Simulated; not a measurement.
# SiO2: N on a O site

What does N on a O site do to the electrons of SiO2? The defect is relaxed in a supercell and its densities are compared with the perfect crystal's.

Program: an electronic-structure code. Level of theory: DFT PBE, scalar-relativistic, plane waves, PAW. These are calculated values, not measurements.

### 1 Starting point

Symmetry: P4_12_12, No. 92, tetragonal system. Conventional cell: a = 4.982 Å, b = 4.982 Å, c = 6.963 Å, α = 90.00°, β = 90.00°, γ = 90.00°. Si (site symmetry 2) is surrounded by 4 O at 1.60 to 1.61 Å. O (site symmetry 1) has 2 Si at 1.60 to 1.61 Å as nearest neighbours.

As a file:

```cif
data_structure
_symmetry_space_group_name_H-M 'P4_12_12'
_symmetry_Int_Tables_number 92
_cell_length_a 4.9820
_cell_length_b 4.9820
_cell_length_c 6.9630
_cell_angle_alpha 90.000
_cell_angle_beta 90.000
_cell_angle_gamma 90.000
_cell_volume 172.82
loop_
_atom_site_label
_atom_site_type_symbol
_atom_site_symmetry_multiplicity
_atom_site_Wyckoff_symbol
_atom_site_fract_x
_atom_site_fract_y
_atom_site_fract_z
_atom_site_occupancy
Si1 Si 4 a 0.29897 0.29897 0.50000 1
O1 O 8 b 0.23989 0.10347 0.67813 1
```

The runs take a perfect supercell of 48 atoms; the defect goes to fractional position (0.141, 0.209, 0.172).

### 2 The perfect supercell

File input.yaml:

```yaml
crystal:
  lattice:
    - [-4.982, 4.982, 6.963]
    - [4.982, -4.982, 6.963]
    - [4.982, 4.982, -6.963]
  atoms:
    - { symbol: Si, position: [0.149485, 0.149485, 0.29897] }
    - { symbol: Si, position: [0.649485, 0.649485, 0.29897] }
    - { symbol: Si, position: [0.649485, 0.149485, 0.79897] }
    - { symbol: Si, position: [0.149485, 0.649485, 0.79897] }
    - { symbol: Si, position: [0.024485, 0.225515, 0.0] }
    - { symbol: Si, position: [0.524485, 0.725515, 0.0] }
    - { symbol: Si, position: [0.524485, 0.225515, 0.5] }
    - { symbol: Si, position: [0.024485, 0.725515, 0.5] }
    - { symbol: Si, position: [0.600515, 0.100515, 0.20103] }
    - { symbol: Si, position: [0.100515, 0.600515, 0.20103] }
    - { symbol: Si, position: [0.100515, 0.100515, 0.70103] }
    - { symbol: Si, position: [0.600515, 0.600515, 0.70103] }
    - { symbol: Si, position: [0.475515, 0.274485, 0.0] }
    - { symbol: Si, position: [0.975515, 0.774485, 0.0] }
    - { symbol: Si, position: [0.975515, 0.274485, 0.5] }
    - { symbol: Si, position: [0.475515, 0.774485, 0.5] }
    - { symbol: O, position: [0.1408, 0.20901, 0.17168] }
    - { symbol: O, position: [0.6408, 0.70901, 0.17168] }
    - { symbol: O, position: [0.6408, 0.20901, 0.67168] }
    - { symbol: O, position: [0.1408, 0.70901, 0.67168] }
    - { symbol: O, position: [0.08401, 0.41233, 0.06821] }
    - { symbol: O, position: [0.58401, 0.91233, 0.06821] }
    - { symbol: O, position: [0.58401, 0.41233, 0.56821] }
    - { symbol: O, position: [0.08401, 0.91233, 0.56821] }
    - { symbol: O, position: [0.78733, 0.21912, 0.32832] }
    - { symbol: O, position: [0.28733, 0.71912, 0.32832] }
    - { symbol: O, position: [0.28733, 0.21912, 0.82832] }
    - { symbol: O, position: [0.78733, 0.71912, 0.82832] }
    - { symbol: O, position: [0.09412, 0.2658, 0.43179] }
    - { symbol: O, position: [0.59412, 0.7658, 0.43179] }
    - { symbol: O, position: [0.59412, 0.2658, 0.93179] }
    - { symbol: O, position: [0.09412, 0.7658, 0.93179] }
    - { symbol: O, position: [0.4842, 0.15588, 0.06821] }
    - { symbol: O, position: [0.9842, 0.65588, 0.06821] }
    - { symbol: O, position: [0.9842, 0.15588, 0.56821] }
    - { symbol: O, position: [0.4842, 0.65588, 0.56821] }
    - { symbol: O, position: [0.54099, 0.1092, 0.32832] }
    - { symbol: O, position: [0.04099, 0.6092, 0.32832] }
    - { symbol: O, position: [0.04099, 0.1092, 0.82832] }
    - { symbol: O, position: [0.54099, 0.6092, 0.82832] }
    - { symbol: O, position: [0.33767, 0.16599, 0.43179] }
    - { symbol: O, position: [0.83767, 0.66599, 0.43179] }
    - { symbol: O, position: [0.83767, 0.16599, 0.93179] }
    - { symbol: O, position: [0.33767, 0.66599, 0.93179] }
    - { symbol: O, position: [0.53088, 0.46267, 0.17168] }
    - { symbol: O, position: [0.03088, 0.96267, 0.17168] }
    - { symbol: O, position: [0.03088, 0.46267, 0.67168] }
    - { symbol: O, position: [0.53088, 0.96267, 0.67168] }
basis:
  ecutwfc: 420
  fft_grid_basis: typed
kpoints:
  mp_grid: { grid: [2, 2, 2] }
hamiltonian:
  xc: pbe
  pseudopotentials: { kind: paw }
scf:
  occupations: { method: gaussian, width: 0.05 }
output:
  forces: true
  stress: false
  eigenvalues: true
  bader: false
  write_density: true
  volumetric_format: npy
```

Started as:

```sh
$ dft run input.yaml --threads 4 --pin off --max-ram 10240MiB --backend cpu --events-out ev --progress --plain --runs-dir out
```

What it wrote, shortened:

```text
Warning: RAYON_NUM_THREADS=4 ignored (pool sized by the plan → 4); use --threads N
[...]
Pseudopotentials: kind: paw
Pseudopotential: Si, paw, valence charge 4, recommended cutoff 420 eV (normal), Si.paw
Pseudopotential: O, paw, valence charge 6, recommended cutoff 420 eV (normal), O.paw
Functional definition: PBE
[...]
Crystal: 48 atoms, lattice volume = 691.296 Å³
Basis set: ecut = 420 eV, 13539 PW (Γ), exchange–correlation on 144×144×144 points (8 copies of the dense FFT grid, shifted against one another)
Bands: 176, of which v1, the nominal top of the filled ones, is band 128 counted from 1 (127 counted from 0)
Symmetry: 32 space group operations
Space group: P41212 (ITA 92), of the structure as read, at distance tolerance 8.8e-5 Å
[...]
SCF iter   6: F=-28384.996529 eV  HF=-28384.996529 eV  |F-HF|=2.26e-8  |Δ(HF+E_count)|=   1.96e-6  Δρ=1.54e-6  dr2=1.29e-8  ethr=3.91e-11  ⟨swp⟩=9.8  Hψ=2734  notcnv=0
[...]
SCF converged after 6 iterations
Free energy (F): -28384.996529 eV
[...]
E sigma→0 (E₀):  -28384.996529 eV
Fermi energy:    4.228281 eV
[...]
--- Forces (eV/Å), atoms counted from 1 ---
  atom   1  Si     0.09944011     0.09944011    -0.00000000
  atom   2  Si     0.09944011     0.09944011    -0.00000000
  atom   3  Si     0.09944011     0.09944011    -0.00000000
  atom   4  Si     0.09944011     0.09944011    -0.00000000
  atom   5  Si    -0.09944011     0.09944011     0.00000000
  atom   6  Si    -0.09944011     0.09944011     0.00000000
  atom   7  Si    -0.09944011     0.09944011     0.00000000
  atom   8  Si    -0.09944011     0.09944011     0.00000000
[...]
--- Band table (eV) ---
[...]
```

It took 5.7 s on 4 threads of Intel Xeon Platinum 8488C (Sapphire Rapids), shared host; peak memory 2.5 GiB.

### 3 Relaxing the defect cell

Atoms within 3.2 Å of the site are nudged at random by about 0.03 Å and given small starting moments, so that symmetry and spin can break.

Edit input.yaml of step 2 so:

```diff
@@ -6,3 +6,3 @@
   atoms:
-    - { symbol: Si, position: [0.149485, 0.149485, 0.29897] }
+    - { symbol: Si, position: [0.1519858223, 0.1528310932, 0.3045408212], spin: 0.5 }
     - { symbol: Si, position: [0.649485, 0.649485, 0.29897] }
@@ -10,3 +10,3 @@
     - { symbol: Si, position: [0.149485, 0.649485, 0.79897] }
-    - { symbol: Si, position: [0.024485, 0.225515, 0.0] }
+    - { symbol: Si, position: [0.0242307345, 0.2227779383, -0.0055245123], spin: 0.5 }
     - { symbol: Si, position: [0.524485, 0.725515, 0.0] }
@@ -22,3 +22,3 @@
     - { symbol: Si, position: [0.475515, 0.774485, 0.5] }
-    - { symbol: O, position: [0.1408, 0.20901, 0.17168] }
+    - { symbol: "N", position: [0.1496793401, 0.2153356702, 0.1775742799], spin: 0.5 }
     - { symbol: O, position: [0.6408, 0.70901, 0.17168] }
@@ -26,3 +26,3 @@
     - { symbol: O, position: [0.1408, 0.70901, 0.67168] }
-    - { symbol: O, position: [0.08401, 0.41233, 0.06821] }
+    - { symbol: O, position: [0.0814997433, 0.4114545056, 0.0649765775], spin: 0.5 }
     - { symbol: O, position: [0.58401, 0.91233, 0.06821] }
@@ -34,3 +34,3 @@
     - { symbol: O, position: [0.78733, 0.71912, 0.82832] }
-    - { symbol: O, position: [0.09412, 0.2658, 0.43179] }
+    - { symbol: O, position: [0.0994556034, 0.270182902, 0.4351232483], spin: 0.5 }
     - { symbol: O, position: [0.59412, 0.7658, 0.43179] }
@@ -44,12 +44,14 @@
     - { symbol: O, position: [0.04099, 0.6092, 0.32832] }
-    - { symbol: O, position: [0.04099, 0.1092, 0.82832] }
+    - { symbol: O, position: [0.0423299125, 0.1050384043, 0.8291336214], spin: 0.5 }
     - { symbol: O, position: [0.54099, 0.6092, 0.82832] }
-    - { symbol: O, position: [0.33767, 0.16599, 0.43179] }
+    - { symbol: O, position: [0.3420769129, 0.1640911447, 0.4295626836], spin: 0.5 }
     - { symbol: O, position: [0.83767, 0.66599, 0.43179] }
-    - { symbol: O, position: [0.83767, 0.16599, 0.93179] }
+    - { symbol: O, position: [0.8357528902, 0.1568811769, 0.9280447254], spin: 0.5 }
     - { symbol: O, position: [0.33767, 0.66599, 0.93179] }
     - { symbol: O, position: [0.53088, 0.46267, 0.17168] }
-    - { symbol: O, position: [0.03088, 0.96267, 0.17168] }
+    - { symbol: O, position: [0.025195304, 0.9652110321, 0.1671706141], spin: 0.5 }
     - { symbol: O, position: [0.03088, 0.46267, 0.67168] }
     - { symbol: O, position: [0.53088, 0.96267, 0.67168] }
+magnetization:
+  spin_polarized: true
 basis:
@@ -67,5 +69,10 @@
   stress: false
-  eigenvalues: true
+  eigenvalues: false
   bader: false
-  write_density: true
+  write_density: false
   volumetric_format: npy
+  populations: true
+relax:
+  adjacent_minimum: "off"
+  max_steps: 25
+  f_tol: 0.05
```

Started as:

```sh
$ dft run input.yaml --threads 4 --pin off --max-ram 10240MiB --backend cpu --events-out ev --progress --plain --runs-dir out
```

What it wrote:

```text
settings of this run that can trade accuracy for cost: output.eigenvalues: false. Do not mix this run's numbers with those of runs without the same settings; the input reference describes each key
Warning: RAYON_NUM_THREADS=4 ignored (pool sized by the plan → 4); use --threads N
Engine: dft, x86_64-unknown-linux-gnu
[... 2 set-up lines as earlier in the session ...]
Pseudopotential: N, paw, valence charge 5, recommended cutoff 420 eV (normal), N.paw
[... 2 set-up lines as earlier in the session ...]
  parameter kappa = 0.804
  parameter beta = 0.06672455060314922
  exchange = pbe_x(kappa = kappa, mu = beta*pi^2/3)
  correlation = pbe_c(beta = beta)
Crystal: 48 atoms, lattice volume = 691.296 Å³
Basis set: ecut = 420 eV, 13539 PW (Γ), exchange–correlation on 144×144×144 points (8 copies of the dense FFT grid, shifted against one another)
Bands: 178, of which v1, the nominal top of the filled ones, is band 128 counted from 1 (127 counted from 0)
Symmetry: 1 space group operations
Space group: P1 (ITA 1), of the structure as read, at distance tolerance 8.8e-5 Å
Magnetic group: BNS 1.1 (UNI 1), of the structure as read, at distance tolerance 8.8e-5 Å
k-points: 8
Non-local potential: Si, projectors of the file, l = 0: 2, l = 1: 2, l = 2: 2
Non-local potential: N, projectors of the file, l = 0: 2, l = 1: 2, l = 2: 1
Non-local potential: O, projectors of the file, l = 0: 2, l = 1: 2, l = 2: 1
PAW form: soft (Blöchl's): semilocal exchange-correlation on the pseudo side does not see the compensation charge
PAW one-centre angular grid: Si, 110 points (default); XC on 64 Gauss nodes
PAW one-centre angular grid: N, 110 points (default); XC on 64 Gauss nodes
PAW one-centre angular grid: O, 110 points (default); XC on 64 Gauss nodes
Initial density: superposition of atomic densities (chi_scale 0.1, normalization cell, long waves kept (reshape's long-wave potential 0.20 eV rms))
Starting moments: Σ|m| = 4.5 μB on 9 of 48 sites
Initial wavefunctions: pseudopotential atomic-orbital guess
Functional: x = pbe(κ = 0.804, μ = 0.2195149727645171), c = pbe(β = 0.06672455060314922)
SCF iter   1: F=—  HF=-28228.076740 eV  |F-HF|=—  |Δ(HF+E_count)|=         —  Δρ=6.90e-2 (↑5.90e-2 ↓6.90e-2)  dr2=1.07e2  dr2_m=1.24e0  M=0.546 μB ∫|m|=0.848 μB  β_m=0.30  ethr=3.10e-3  ⟨swp⟩=6.0  Hψ=12659  notcnv=0  defer=191
preconditioner: auto → Kerker (q_TF=auto, 2.310 Å⁻¹)  [metal: Δε(μ)=0.014 eV  Ē_g=18.089 eV  σ=0.050 eV  W_gap=0.16  n_scr=136 (ndim 8)  ℏωp=22.6 eV  f_vac=0.113  D(μ)=18.08/eV (n_scr^D=112)]
spin=Collinear: Kerker preconditioning applied to the charge; magnetization (m = ρ↑ − ρ↓) channel mixes plain (no charge-response kernel on spin).
SCF iter   2: F=—  HF=-28206.297319 eV  |F-HF|=—  |Δ(HF+E_count)|=    2.18e1  Δρ=3.77e-2 (↑3.24e-2 ↓3.77e-2)  dr2=3.23e1  dr2_m=6.48e-1  M=1.000 μB ∫|m|=1.198 μB  β_m=0.30  ethr=3.10e-3  ⟨swp⟩=2.9  Hψ=5386  notcnv=0  defer=690
preconditioner: auto → Resta (q_TF=auto, 2.310 Å⁻¹)  ε∞=2.7  [insulator: Δε(μ)=0.065 eV  Ē_g=17.410 eV  σ=0.050 eV  W_gap=0.64  n_scr=136 (ndim 8)  ℏωp=22.6 eV  f_vac=0.108  D(μ)=2.73/eV (n_scr^D=8)  ε∞_Penn≈2.7]
spin=Collinear: Resta preconditioning applied to the charge; magnetization (m = ρ↑ − ρ↓) channel mixes plain (no charge-response kernel on spin).
SCF iter   3: F=—  HF=-28198.501327 eV  |F-HF|=—  |Δ(HF+E_count)|=    7.80e0  Δρ=1.75e-2 (↑1.73e-2 ↓1.75e-2)  dr2=4.64e0  dr2_m=3.43e-1  M=1.000 μB ∫|m|=1.170 μB  β_m=0.30  ethr=3.10e-3  ⟨swp⟩=3.3  Hψ=4624  notcnv=0  defer=690
SCF iter   4: F=—  HF=-28198.187104 eV  |F-HF|=—  |Δ(HF+E_count)|=   3.14e-1  Δρ=1.31e-2 (↑1.18e-2 ↓1.31e-2)  dr2=1.81e0  dr2_m=2.76e-1  M=1.000 μB ∫|m|=1.164 μB  β_m=0.30  ethr=1.82e-3  ⟨swp⟩=2.0  Hψ=3327  notcnv=0  defer=690
[... 114 lines left out ...]
    - { symbol: O, position: [0.6522110060192927, 0.20945979277412785, 0.6777448905175731] }
    - { symbol: O, position: [0.14925286961408768, 0.7082586269986479, 0.6736940493247517] }
    - { symbol: O, position: [0.07120949743656074, 0.4101157048508221, 0.04798533833946855] }
    - { symbol: O, position: [0.5885492310562308, 0.9102541305149355, 0.06409247988778285] }
    - { symbol: O, position: [0.5843896055663833, 0.4085840775668234, 0.5642139049409353] }
    - { symbol: O, position: [0.08650901126203842, 0.9086226775602297, 0.5614782169800278] }
    - { symbol: O, position: [0.7885064724985698, 0.2229029571181781, 0.32329626304374814] }
    - { symbol: O, position: [0.28257710130445923, 0.7195349039769889, 0.3216139719783809] }
    - { symbol: O, position: [0.2852256828998986, 0.22239623907240133, 0.8264087808610961] }
    - { symbol: O, position: [0.7817456823303144, 0.7231111419624858, 0.8217761976773246] }
    - { symbol: O, position: [0.10557748442991023, 0.2771400706163229, 0.4435107264443138] }
    - { symbol: O, position: [0.5967067355163139, 0.7719415782975799, 0.4383964300656029] }
    - { symbol: O, position: [0.5977773198067143, 0.2723003119314928, 0.937681123976017] }
    - { symbol: O, position: [0.09506686431360764, 0.7729811250442334, 0.9343105853568646] }
    - { symbol: O, position: [0.4782910754561722, 0.1509847678386905, 0.06294394709102547] }
    - { symbol: O, position: [0.9747217654668211, 0.6603444036034758, 0.06642507931075096] }
    - { symbol: O, position: [0.9787277867557312, 0.15025019486147523, 0.5589765197443812] }
    - { symbol: O, position: [0.47281139241498565, 0.6495296776788847, 0.5604031443390187] }
    - { symbol: O, position: [0.5445754479344801, 0.10278693825138169, 0.32798503874510915] }
    - { symbol: O, position: [0.03648508892066327, 0.5995593380084647, 0.3215418967054855] }
    - { symbol: O, position: [0.03425900688743411, 0.09933773685572012, 0.8187316721146825] }
    - { symbol: O, position: [0.5384261893196538, 0.6010529267111611, 0.8253619036668947] }
    - { symbol: O, position: [0.3427509813488995, 0.1553443132461002, 0.44028332816320426] }
    - { symbol: O, position: [0.8403911144126195, 0.6651724288986186, 0.44018794227008373] }
    - { symbol: O, position: [0.8390287711748788, 0.16078034569643337, 0.9375443221858728] }
    - { symbol: O, position: [0.34055218521616953, 0.6674418580295318, 0.9412280350407463] }
    - { symbol: O, position: [0.5278034194734317, 0.4641627665689934, 0.17649141653485978] }
    - { symbol: O, position: [0.02599531595056248, 0.9696331589938778, 0.17021975269909173] }
    - { symbol: O, position: [0.02842294896853767, 0.46439563343154056, 0.6761950155754765] }
    - { symbol: O, position: [0.5242566066524427, 0.9631090629324714, 0.6738441933059893] }
--- Löwdin populations: 48 sites ---
  site symbol       q [e]    m [muB]
     0     Si      2.2857    -0.0026
     1     Si      2.1985    -0.0000
     2     Si      2.2020    -0.0003
     3     Si      2.1991    -0.0000
     4     Si      2.2850    -0.0064
     5     Si      2.1989    -0.0000
     6     Si      2.2015    -0.0006
     7     Si      2.1996    -0.0000
     8     Si      2.1984    -0.0001
     9     Si      2.1993    -0.0009
    10     Si      2.1990    -0.0001
    11     Si      2.1990    -0.0001
    12     Si      2.1975    -0.0001
    13     Si      2.1982    -0.0006
    14     Si      2.2003    -0.0001
    15     Si      2.1989    -0.0000
    16      N      5.6859     0.8613
    17      O      6.7912     0.0000
    18      O      6.7909     0.0003
    19      O      6.7908     0.0000
    20      O      6.7796     0.0301
    21      O      6.7911     0.0000
    22      O      6.7894     0.0000
    23      O      6.7907     0.0004
    24      O      6.7898     0.0001
    25      O      6.7906     0.0001
    26      O      6.7910    -0.0000
    27      O      6.7903     0.0001
    28      O      6.7794     0.0299
    29      O      6.7909     0.0000
    30      O      6.7910     0.0003
    31      O      6.7922     0.0004
    32      O      6.7902     0.0004
    33      O      6.7911     0.0017
    34      O      6.7895     0.0047
    35      O      6.7891     0.0009
    36      O      6.7912     0.0001
    37      O      6.7912     0.0001
    38      O      6.7782     0.0334
    39      O      6.7911     0.0000
    40      O      6.7838     0.0126
    41      O      6.7908    -0.0000
    42      O      6.7853     0.0091
    43      O      6.7908     0.0000
    44      O      6.7905    -0.0000
    45      O      6.7837     0.0209
    46      O      6.7904     0.0005
    47      O      6.7901     0.0005
  spilling = 0.013715 (of n_electrons = 255.000000)
settings of this run that can trade accuracy for cost: output.eigenvalues: false. Do not mix this run's numbers with those of runs without the same settings; the input reference describes each key
```

It took 98 s on 4 threads of Intel Xeon Platinum 8488C (Sapphire Rapids), shared host; peak memory 3.5 GiB.

```
step  energy from step 1 (eV)  largest force component (eV/Å)
   1                    0.000                           2.349
   2                   -0.303                           1.612
   3                   -0.663                           0.423
   4                   -0.690                           0.041
   5                   -0.690                           0.042
```

(Part 1 of 3 ends here.)
